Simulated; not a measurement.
**BH₅O₂SSi: one molecule under many settings**

How do the results and run time of BH₅O₂SSi respond when the settings are drawn wide?

Computed with an electronic-structure code, Gaussian basis. Level: the settings change from run to run.

### 1 The molecule

An earlier PBE0-D4 in a triple-zeta def2 set relaxation fixed the geometry.

SMILES `BO[SiH](O)S`, 10 atoms, charge 0, spin multiplicity 1.

Atoms are counted from 1 here; the program's logs count them from 0.

Bond lengths: B1–O2 1.348 Å, B1–H6 1.201 Å, B1–H7 1.199 Å, O2–Si3 1.650 Å, Si3–O4 1.629 Å, Si3–S5 2.116 Å, Si3–H8 1.478 Å, O4–H9 0.959 Å, S5–H10 1.345 Å. Angles: O2–B1–H6 120.3°, O2–B1–H7 117.8°, H6–B1–H7 121.9°, B1–O2–Si3 137.2°, O2–Si3–O4 107.8°, O2–Si3–S5 114.7°, O2–Si3–H8 105.5°, O4–Si3–S5 104.3°, O4–Si3–H8 113.4°, S5–Si3–H8 111.3°, Si3–O4–H9 117.6°, Si3–S5–H10 92.8°.

Geometry (Å):

```xyz
10

B    -0.9192    1.2205    1.0984
O    -0.7959    0.0101    0.5187
Si    0.2023   -0.7088   -0.5810
O     0.5962   -2.1820   -0.0087
S     2.0634    0.2618   -0.8507
H    -0.1659    2.1107    0.8100
H    -1.8026    1.3708    1.8946
H    -0.5659   -0.7547   -1.8424
H    -0.0459   -2.6287    0.5455
H     1.5167    1.2493   -1.5811
```

### 2 PBEsol/6-31G

Set apart from the defaults: finite nuclei, D3(BJ) dispersion.

in.yaml reads:

```yaml
crystal:
  periodic: [false, false, false]
  atoms:
    - {symbol: B, position_ang: [-0.919167, 1.220541, 1.098403]}
    - {symbol: O, position_ang: [-0.795856, 0.010102, 0.518688]}
    - {symbol: Si, position_ang: [0.202328, -0.708838, -0.581006]}
    - {symbol: O, position_ang: [0.596184, -2.181985, -0.008715]}
    - {symbol: S, position_ang: [2.063434, 0.261755, -0.850726]}
    - {symbol: H, position_ang: [-0.165948, 2.110699, 0.809987]}
    - {symbol: H, position_ang: [-1.802594, 1.370789, 1.894583]}
    - {symbol: H, position_ang: [-0.565912, -0.754720, -1.842447]}
    - {symbol: H, position_ang: [-0.045918, -2.628686, 0.545461]}
    - {symbol: H, position_ang: [1.516748, 1.249342, -1.581128]}
basis:
  gaussian: {orbitals: 6-31G, nuclear_model: gaussian}
hamiltonian: {xc: {name: PBEsol}, dispersion: d3bj}
output: {forces: true}
```

The run is started by

```
> dft run in.yaml --threads 4 --pin off --events-out ev --progress --plain --max-ram 10444MiB
```

The log of the run, cut to the lines that bear on the results:

```text
Functional definition: PBEsol
  name "PBEsol"
  cite "Perdew et al., Phys. Rev. Lett. 100, 136406 (2008) doi:10.1103/PhysRevLett.100.136406"
  cite "Perdew, Burke & Ernzerhof, Phys. Rev. Lett. 77, 3865 (1996) doi:10.1103/PhysRevLett.77.3865"
  parent pbesol
[...]
716 factors; integrals over basis functions are off by at most 2.5e-4 eV
[...]
mean field -23499.57608772 eV, -863.5934926390 hartree, gradient 1.4e-5 eV, S^2 0.000000; 0 other end points of the search recorded, 0 dependent functions left out
[...]
reference -23499.57612473 eV, -863.5934939992 hartree; 28, 28 occupied and 35, 35 virtual orbitals, 716 factors
Total energy: -23499.67364579 eV, -863.5970778320 hartree
Atom 0 at    -0.919167     1.220541     1.098403 Å, force    -0.326627     0.771066     0.622934 eV/Å
Atom 1 at    -0.795856     0.010102     0.518688 Å, force    -1.384886     0.319231     1.221525 eV/Å
Atom 2 at     0.202328    -0.708838    -0.581006 Å, force     0.141832     0.576775    -2.360581 eV/Å
Atom 3 at     0.596184    -2.181985    -0.008715 Å, force     0.994539    -1.888577     0.515560 eV/Å
Atom 4 at     2.063434     0.261755    -0.850726 Å, force     1.681693    -0.064982     0.398962 eV/Å
Atom 5 at    -0.165948     2.110699     0.809987 Å, force     0.192883     0.202215    -0.093241 eV/Å
Atom 6 at    -1.802594     1.370789     1.894583 Å, force    -0.137202     0.037537     0.123714 eV/Å
Atom 7 at    -0.565912    -0.754720    -1.842447 Å, force    -0.367181     0.027284    -0.521165 eV/Å
Atom 8 at    -0.045918    -2.628686     0.545461 Å, force    -0.531668    -0.969445     0.790454 eV/Å
Atom 9 at     1.516748     1.249342    -1.581128 Å, force    -0.263384     0.988894    -0.698162 eV/Å
Dipole moment:    -0.452405     0.034832    -0.142309 e Å
```

Wall time 0.75 s (4 threads of Intel Xeon at 2.60GHz, shared host).

Largest force 2.434 eV/Å, dipole 2.28 D.

### 3 B97/ANO-RCC-VTZP

Options: density fitting with cc-pVTZ-jkfit.

Changes to in.yaml since step 2:

```diff
@@ -14,4 +14,4 @@
 basis:
-  gaussian: {orbitals: 6-31G, nuclear_model: gaussian}
-hamiltonian: {xc: {name: PBEsol}, dispersion: d3bj}
+  gaussian: {orbitals: ANO-RCC-VTZP, fitting: {mean_field: cc-pVTZ-jkfit}}
+hamiltonian: {xc: {name: B97}}
 output: {forces: true}
```

Launched as before.

The log of the run, cut to the lines that bear on the results:

```text
Functional definition: B97
  name "B97"
  cite "Becke, J. Chem. Phys. 107, 8554 (1997) doi:10.1063/1.475007"
[...]
      + integral(e_c_pw_opposite_spin*poly(b97_u_opposite, cos0, cos1, cos2))
629 factors; integrals over basis functions are off by at most 4.3e-1 eV
[...]
mean field -23617.36802954 eV, -867.9222666585 hartree, gradient 3.8e-5 eV, S^2 0.000000; 0 other end points of the search recorded, 0 dependent functions left out
[...]
reference -23617.36807207 eV, -867.9222682215 hartree; 28, 28 occupied and 200, 200 virtual orbitals, 629 factors
Total energy: -23617.36807207 eV, -867.9222682215 hartree
Relativity: scalar
Atom 0 at    -0.919167     1.220541     1.098403 Å, force    -0.053494     0.209056     0.111207 eV/Å
Atom 1 at    -0.795856     0.010102     0.518688 Å, force    -0.190963     0.008531     0.161379 eV/Å
Atom 2 at     0.202328    -0.708838    -0.581006 Å, force    -0.159213     0.090679    -0.371284 eV/Å
Atom 3 at     0.596184    -2.181985    -0.008715 Å, force     0.090480    -0.394237     0.145841 eV/Å
Atom 4 at     2.063434     0.261755    -0.850726 Å, force     0.293993     0.072491    -0.027421 eV/Å
Atom 5 at    -0.165948     2.110699     0.809987 Å, force    -0.046148    -0.029118     0.025684 eV/Å
Atom 6 at    -1.802594     1.370789     1.894583 Å, force     0.038889     0.003370    -0.029146 eV/Å
Atom 7 at    -0.565912    -0.754720    -1.842447 Å, force     0.019332    -0.008945     0.023837 eV/Å
Atom 8 at    -0.045918    -2.628686     0.545461 Å, force     0.008677    -0.019774     0.004414 eV/Å
Atom 9 at     1.516748     1.249342    -1.581128 Å, force    -0.001552     0.067947    -0.044510 eV/Å
Dipole moment:    -0.255684    -0.034816    -0.041759 e Å
```

Run time: 7.5 s. Hardware: 4 threads of Intel Xeon at 2.60GHz, shared host; peak memory 0.56 GiB.

Largest force 0.430 eV/Å, dipole 1.26 D.

### 4 r2SCAN50/cc-pVTZ-DK

Options: atoms shaken by 0.08 Å, the search for lower states set to light.

in.yaml reads:

```yaml
crystal:
  periodic: [false, false, false]
  atoms:
    - {symbol: B, position_ang: [-0.978956, 1.236478, 1.120186]}
    - {symbol: O, position_ang: [-0.831319, -0.053949, 0.596444]}
    - {symbol: Si, position_ang: [0.089562, -0.621348, -0.594315]}
    - {symbol: O, position_ang: [0.552325, -2.195459, -0.003853]}
    - {symbol: S, position_ang: [2.020030, 0.219722, -0.809055]}
    - {symbol: H, position_ang: [-0.162918, 1.976347, 0.783481]}
    - {symbol: H, position_ang: [-1.801006, 1.205508, 1.907098]}
    - {symbol: H, position_ang: [-0.519575, -0.732224, -2.042420]}
    - {symbol: H, position_ang: [0.031491, -2.738854, 0.577576]}
    - {symbol: H, position_ang: [1.639133, 1.211071, -1.551208]}
basis:
  gaussian: {orbitals: cc-pVTZ-DK}
hamiltonian: {xc: {name: r2SCAN50}}
scf: {lower_state_search: light}
```

The command is unchanged.

The log of the run, cut to the lines that bear on the results:

```text
Functional definition: r2SCAN50
  name "r2SCAN50"
  cite "Bursch, Neugebauer, Ehlert & Grimme, J. Chem. Phys. 156, 134105 (2022) doi:10.1063/5.0086040"
  cite "Furness, Kaplan, Ning, Perdew & Sun, J. Phys. Chem. Lett. 11, 8208 (2020) doi:10.1021/acs.jpclett.0c02405"
  cite "Furness, Kaplan, Ning, Perdew & Sun, J. Phys. Chem. Lett. 11, 9248 (2020) doi:10.1021/acs.jpclett.0c03077"
  parent r2scan
[...]
1558 factors; their error is unknown
[...]
mean field -23614.44526655 eV, -867.8148570997 hartree, gradient 4.1e-5 eV, S^2 0.000000; 0 other end points of the search recorded, 0 dependent functions left out
reference -23614.44527423 eV, -867.8148573822 hartree; 28, 28 occupied and 200, 200 virtual orbitals, 1558 factors
Total energy: -23614.44527423 eV, -867.8148573822 hartree
Relativity: scalar
```

It took 3.2 s on 4 threads of Intel Xeon at 2.60GHz, shared host; peak memory 0.51 GiB.

### 5 PBE0/6-31++G**

Options: atoms shaken by 0.03 Å, a point charge of 1.00 e beside it, D3(BJ) with three-body dispersion, the search for lower states set to full.

in.yaml reads:

```yaml
crystal:
  periodic: [false, false, false]
  atoms:
    - {symbol: B, position_ang: [-0.895694, 1.201849, 1.141171]}
    - {symbol: O, position_ang: [-0.798105, -0.007534, 0.512821]}
    - {symbol: Si, position_ang: [0.202469, -0.694832, -0.651412]}
    - {symbol: O, position_ang: [0.584100, -2.153792, -0.004934]}
    - {symbol: S, position_ang: [2.069500, 0.265717, -0.820707]}
    - {symbol: H, position_ang: [-0.189389, 2.059857, 0.796801]}
    - {symbol: H, position_ang: [-1.756502, 1.376501, 1.919556]}
    - {symbol: H, position_ang: [-0.557837, -0.757843, -1.792910]}
    - {symbol: H, position_ang: [0.012455, -2.621993, 0.558534]}
    - {symbol: H, position_ang: [1.521282, 1.241002, -1.594199]}
basis:
  gaussian: {orbitals: "6-31++G**", point_charges: [{charge: 1.00, position_ang: [6.714, 0.015, 0.855]}]}
hamiltonian: {xc: {name: PBE0}, dispersion: d3bjatm}
scf: {lower_state_search: full}
output: {forces: true}
```

Same command.

The log of the run, cut to the lines that bear on the results:

```text
Functional definition: PBE0
  name "PBE0"
  cite "Adamo & Barone, J. Chem. Phys. 110, 6158 (1999) doi:10.1063/1.478522"
  cite "Perdew, Burke & Ernzerhof, Phys. Rev. Lett. 77, 3865 (1996) doi:10.1103/PhysRevLett.77.3865"
  parent pbe
[...]
1161 factors; integrals over basis functions are off by at most 1.1e-3 eV
[...]
mean field -23555.52364013 eV, -865.6495272673 hartree, gradient 3.6e-5 eV, S^2 0.000000; 0 other end points of the search recorded, 0 dependent functions left out
[...]
reference -23555.52371337 eV, -865.6495299591 hartree; 28, 28 occupied and 105, 105 virtual orbitals, 1161 factors
Total energy: -23555.72826265 eV, -865.6570470062 hartree
Atom 0 at    -0.895694     1.201849     1.141171 Å, force    -0.355427    -0.951944    -0.782170 eV/Å
Atom 1 at    -0.798105    -0.007534     0.512821 Å, force     0.205449     0.375498    -0.045990 eV/Å
Atom 2 at     0.202469    -0.694832    -0.651412 Å, force     0.164047    -0.396644     3.313774 eV/Å
Atom 3 at     0.584100    -2.153792    -0.004934 Å, force     1.604996     0.697610    -1.373439 eV/Å
Atom 4 at     2.069500     0.265717    -0.820707 Å, force     0.057210     0.493932    -0.485023 eV/Å
Atom 5 at    -0.189389     2.059857     0.796801 Å, force     0.744723     0.771948    -0.121768 eV/Å
Atom 6 at    -1.756502     1.376501     1.919556 Å, force    -0.335401    -0.088761     0.492542 eV/Å
Atom 7 at    -0.557837    -0.757843    -1.792910 Å, force    -1.087472     0.008680    -2.210640 eV/Å
Atom 8 at     0.012455    -2.621993     0.558534 Å, force    -1.267341    -0.789443     1.063913 eV/Å
Atom 9 at     1.521282     1.241002    -1.594199 Å, force     0.355830    -0.113545     0.176682 eV/Å
Dipole moment:    -0.524985     0.013691    -0.178392 e Å
```

It took 1.9 s on 4 threads of Intel Xeon at 2.60GHz, shared host; peak memory 0.33 GiB.

Largest force 3.341 eV/Å, dipole 2.66 D.

### 6 wB97M-V/cc-pVTZ-DK

Options: finite nuclei.

in.yaml reads:

```yaml
crystal:
  periodic: [false, false, false]
  atoms:
    - {symbol: B, position_ang: [-0.919167, 1.220541, 1.098403]}
    - {symbol: O, position_ang: [-0.795856, 0.010102, 0.518688]}
    - {symbol: Si, position_ang: [0.202328, -0.708838, -0.581006]}
    - {symbol: O, position_ang: [0.596184, -2.181985, -0.008715]}
    - {symbol: S, position_ang: [2.063434, 0.261755, -0.850726]}
    - {symbol: H, position_ang: [-0.165948, 2.110699, 0.809987]}
    - {symbol: H, position_ang: [-1.802594, 1.370789, 1.894583]}
    - {symbol: H, position_ang: [-0.565912, -0.754720, -1.842447]}
    - {symbol: H, position_ang: [-0.045918, -2.628686, 0.545461]}
    - {symbol: H, position_ang: [1.516748, 1.249342, -1.581128]}
basis:
  gaussian: {orbitals: cc-pVTZ-DK, nuclear_model: gaussian}
hamiltonian: {xc: {name: wB97M-V}}
output: {forces: true}
```

The command is unchanged.

The log of the run, cut to the lines that bear on the results:

```text
Functional definition: wB97M-V
  name "wB97M-V"
  cite "Mardirossian & Head-Gordon, J. Chem. Phys. 144, 214110 (2016) doi:10.1063/1.4952647"
  cite "Becke, J. Chem. Phys. 107, 8554 (1997) doi:10.1063/1.475007"
  cite "Vydrov & Van Voorhis, J. Chem. Phys. 133, 244103 (2010) doi:10.1063/1.3521275"
  # Of w^i u^j: cxij and so on, Table III.
[...]
  gx(w, u) = 1 - cx + cx01*u + cx10*w
  gss(w, u) = css00 + css04*u^4 + css10*w + css20*w^2 + css43*w^4*u^3
  gos(w, u) = cos00 + cos10*w + (cos20 + cos21*u)*w^2 + (cos60 + cos61*u)*w^6
[...]
      + integral(e_c_pw_mod_opposite_spin*gos(b97_w_opposite, b97_u_opposite)) + vv10(b, c)
1409 factors; their error is unknown
294 factors; integrals over basis functions are off by at most 1.4e-5 eV
[...]
Relativity: scalar
Atom 0 at    -0.919167     1.220541     1.098403 Å, force    -0.039956     0.257415     0.134050 eV/Å
Atom 1 at    -0.795856     0.010102     0.518688 Å, force    -0.170679     0.022488     0.164492 eV/Å
Atom 2 at     0.202328    -0.708838    -0.581006 Å, force    -0.083925     0.071671    -0.443080 eV/Å
Atom 3 at     0.596184    -2.181985    -0.008715 Å, force     0.112166    -0.277678     0.112052 eV/Å
Atom 4 at     2.063434     0.261755    -0.850726 Å, force     0.100344     0.065560    -0.007960 eV/Å
Atom 5 at    -0.165948     2.110699     0.809987 Å, force    -0.090043    -0.117397     0.031165 eV/Å
Atom 6 at    -1.802594     1.370789     1.894583 Å, force     0.120255    -0.018369    -0.108490 eV/Å
Atom 7 at    -0.565912    -0.754720    -1.842447 Å, force     0.068117     0.009789     0.105541 eV/Å
Atom 8 at    -0.045918    -2.628686     0.545461 Å, force    -0.020010    -0.009487     0.008468 eV/Å
Atom 9 at     1.516748     1.249342    -1.581128 Å, force     0.003731    -0.003993     0.003762 eV/Å
Dipole moment:    -0.252283    -0.054755    -0.038602 e Å
```

Run time: 7.5 s. Hardware: 4 threads of Intel Xeon at 2.60GHz, shared host; peak memory 0.85 GiB.

Largest force 0.457 eV/Å, dipole 1.25 D.

(Part 1 of 2 ends here.)
